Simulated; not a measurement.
# B4Ru: a trial structure relaxed, part 2 of 2

Aim: relax a trial structure of B4Ru and see where it ends.

DFT PBE, scalar-relativistic, plane waves, PAW.

## Step 4: Spin check on a coarse mesh

input.yaml reads:

```yaml
crystal:
  lattice:
    - [2.3723192148, -3.2051680312, 0.0]
    - [2.3723192148, 3.2051680312, 0.0]
    - [0.0, 0.0, 2.8341321385]
  atoms:
    - { symbol: B, position: [0.8490967573, 0.1509032427, 0.5] }
    - { symbol: B, position: [0.1671863741, 0.1671863741, 0.0] }
    - { symbol: B, position: [0.8328136259, 0.8328136259, 0.0] }
    - { symbol: B, position: [0.1509032427, 0.8490967573, 0.5] }
    - { symbol: Ru, position: [0.5, 0.5, 0.5], spin: 1.0 }
basis:
  ecutwfc: 420
kpoints:
  mp_grid: { grid: [4, 4, 6] }
hamiltonian:
  xc: pbe
scf:
  occupations: { method: gaussian, width: 0.1 }
  lower_state_search: "off"
output:
  forces: true
  stress: true
  eigenvalues: true
  populations: true
magnetization:
  spin_polarized: true
```

Launch:

```
$ dft run input.yaml --threads 1 --pin off --max-ram 2560MiB --backend cpu --events-out ev --progress --plain --runs-dir out
```

Output (excerpt; [...] marks lines left out):

```text
[...]
SCF converged after 20 iterations
Magnetization: 0.0000 μB (14.0000 up, 14.0000 down)
Absolute magnetization: 0.0000 μB (∫|ρ↑−ρ↓|, with the PAW one-centre terms)
Spin contamination: 0.0000 ħ² per cell (⟨S²⟩ above its minimum at these occupations)
Per-site moments (μB) at R_I (Å): [(3.3240874118175736e-9, 0.7797288634349308), (8.838952016032976e-8, 0.6544220887547825), (8.838952016063127e-8, 0.6544220887547825), (3.32408742212218e-9, 0.7797288634349308), (1.476063334063872e-6, 0.8751973625278963)]
Free energy (F): -6499.800451 eV
[...]
E sigma→0 (E₀):  -6499.795325 eV
Entropy (-TS):   -0.010252 eV (-2.050 meV/atom)
Fermi energy:    13.994678 eV
[...]
--- Forces (eV/Å), atoms counted from 1 ---
  atom   1  B      0.00000000     0.09728310     0.00000000
  atom   2  B      0.09517856     0.00000000     0.00000000
  atom   3  B     -0.09517856     0.00000000     0.00000000
  atom   4  B      0.00000000    -0.09728310     0.00000000
  atom   5  Ru    -0.00000000     0.00000000     0.00000000
[...]
--- Stress (GPa, compression-positive) ---
       -0.321038       0.000000       0.000000
        0.000000       0.257971       0.000000
        0.000000       0.000000       0.228967
  P = ⅓ Tr σ = 0.0553 GPa (0.553 kbar)
--- Band table (eV; the first three rows and the last of 56) ---
  k-point 0 ↑: bands = ["-58.7956", "-29.1277", "-28.6633", "-28.5765", "-1.8773", "7.0478", "7.8147", "8.1102", "8.2630", "8.4692", "9.9977", "11.2861", "11.3319", "13.6257", "15.1307", "16.6647", "17.6457", "18.8768", "19.1026", "20.8031"]
[...]
--- Löwdin populations: 5 sites ---
  site symbol       q [e]    m [muB]
     0      B      3.0050     0.0000
     1      B      3.2078     0.0000
     2      B      3.2078     0.0000
     3      B      3.0050     0.0000
     4     Ru     15.4549     0.0000
  spilling = 0.004269 (of n_electrons = 28.000000)
```

Wall time 6.3 s (1 thread of Arm Neoverse V2, shared host); peak memory 0.31 GiB.

By site:

| atom | Löwdin electrons |
| --- | --- |
| B1 | 3.00 |
| B2 | 3.21 |
| B3 | 3.21 |
| B4 | 3.00 |
| Ru5 | 15.45 |

The same cell is solved with trial moments on Ru. The largest site moment that stays is 0.00 μB and the cell's total 0.00 μB. The workflow keeps spin only above 0.25 μB on a site, so the next run goes without spin.

## Step 5: Relaxation on the finer mesh

The end of the coarse run is made exact in the group found at a tolerance of 0.06 Å and reduced to its primitive cell.

input.yaml reads:

```yaml
crystal:
  lattice:
    - [2.3723192148, -3.2051680312, 0.0]
    - [2.3723192148, 3.2051680312, 0.0]
    - [0.0, 0.0, 2.8341321385]
  atoms:
    - { symbol: B, position: [0.8490967573, 0.1509032427, 0.5] }
    - { symbol: B, position: [0.1671863741, 0.1671863741, 0.0] }
    - { symbol: B, position: [0.8328136259, 0.8328136259, 0.0] }
    - { symbol: B, position: [0.1509032427, 0.8490967573, 0.5] }
    - { symbol: Ru, position: [0.5, 0.5, 0.5] }
basis:
  ecutwfc: 420
kpoints:
  mp_grid: { grid: [10, 10, 14] }
hamiltonian:
  xc: pbe
scf:
  occupations: { method: gaussian, width: 0.1 }
output:
  forces: true
  stress: true
  eigenvalues: true
relax:
  adjacent_minimum: "off"
  f_tol: 0.01
  max_steps: 80
  cell: { stress_tol: 0.05 }
```

Launch:

```
$ dft run input.yaml --threads 1 --pin off --max-ram 2560MiB --backend cpu --events-out ev --progress --plain --runs-dir out
```

Output (excerpt; [...] marks lines left out):

```text
Warning: RAYON_NUM_THREADS=1 ignored (pool sized by the plan → 1); use --threads N
[...]
[... 4 set-up lines as earlier in the session ...]
[...]
Crystal: 5 atoms, lattice volume = 43.100 Å³
Basis set: ecut = 420 eV, 837 PW (Γ), exchange–correlation on 54×54×40 points (8 copies of the dense FFT grid, shifted against one another)
Bands: 19, of which v1, the nominal top of the filled ones, is band 14 counted from 1 (13 counted from 0)
[... 2 set-up lines as earlier in the session ...]
k-points: 248 of 1400
[...]
SCF iter   1: F=—  HF=-6499.821654 eV  |F-HF|=—  |Δ(HF+E_count)|=         —  Δρ=1.04e-2  dr2=3.77e-2  ethr=1.77e-3  ⟨swp⟩=5.8  Hψ=22900  notcnv=0
[...]
--- Band table (eV; the first three rows and the last of 248) ---
  k-point 0: bands = ["-58.8381", "-29.1659", "-28.7116", "-28.6117", "-1.8435", "7.0379", "7.8038", "8.0969", "8.2871", "8.4362", "10.0644", "11.2720", "11.3137", "13.5931", "15.0817", "16.6470", "17.7229", "18.8935", "19.1422"]
[...]
--- Relaxed structure (5 steps of the walk, 5 accepted, 1 SCFs on fresh bases) ---
  F+E_penalty+E_count = -6499.81335570 eV   max|allowed force component| = 2.772e-4 eV/Å   (the final SCF, on the basis selected at the relaxed cell)
  cell:  # Å, volume = 43.1005 Å³
    - [2.370722790834046, -3.211207679886168, 0.0]
    - [2.370722790834046, 3.211207679886168, 0.0]
    - [0.0, 0.0, 2.830762121898281]
  atoms:
    - { symbol: B, position: [0.8484608933839801, 0.15153910661601983, 0.49999999999999994] }
    - { symbol: B, position: [0.1667998494245946, 0.1667998494245946, 0.0] }
    - { symbol: B, position: [0.8332001505754053, 0.8332001505754053, 0.0] }
    - { symbol: B, position: [0.15153910661601983, 0.8484608933839801, 0.49999999999999994] }
    - { symbol: Ru, position: [0.5, 0.5, 0.49999999999999994] }
```

Run time: 60 s. Hardware: 1 thread of Arm Neoverse V2, shared host; peak memory 0.45 GiB.

Step by step:

```csv
step,E - E(step 1) (eV/cell),largest force component (eV/Å),pressure (GPa),volume (Å³)
1,0.0000,0.0877,-0.11,43.10
2,-0.0004,0.0420,-0.04,43.10
3,-0.0006,0.0184,0.01,43.10
4,-0.0006,0.0254,-0.03,43.10
5,-0.0006,0.0003,0.00,43.10
6,-0.0006,0.0003,0.00,43.10
```

Step 1 is the start. Step 6 repeats the geometry before it on a plane-wave basis chosen anew for that cell, so its energy need not be comparable with the rows above.

Lengths and angles in the start's conventional setting:

|  | before | after | change |
| --- | --- | --- | --- |
| a (Å) | 4.745 | 4.741 | -0.1 % |
| b (Å) | 6.410 | 6.422 | +0.2 % |
| c (Å) | 2.834 | 2.831 | -0.1 % |
| volume (Å³/atom) | 8.62 | 8.62 | 0.0 % |
| shortest distance (Å) | 1.586 | 1.582 | -0.3 % |
| space group (0.01 Å) | Cmmm | Cmmm | same |

The run keeps the 8 symmetry operations of the start, so it could not have lowered the symmetry.

## Step 6: Outcome

The summary covers parts 1 to 2.

| quantity | value |
| --- | --- |
| symmetry at the end (tolerance 0.05 Å) | space group Cmmm (No. 65) |
| conventional cell | a = 4.741 Å, b = 6.422 Å, c = 2.831 Å, α = 90.00°, β = 90.00°, γ = 90.00° |
| volume | 8.62 Å³/atom |
| energy over the elements | +0.51 eV/atom |
| gap on the mesh | none (metal) |

What this shows: The space group Cmmm (No. 65) is kept, at nearly the size of the first guess. With a positive formation energy it can't be a ground state. No finished test with a distortion of lower symmetry is shown, so the end may be a saddle point. Where forces pass 15 eV/Å atoms stand far too close, the PAW spheres overlap strongly and those numbers are rough. Other magnetic orders were not searched.
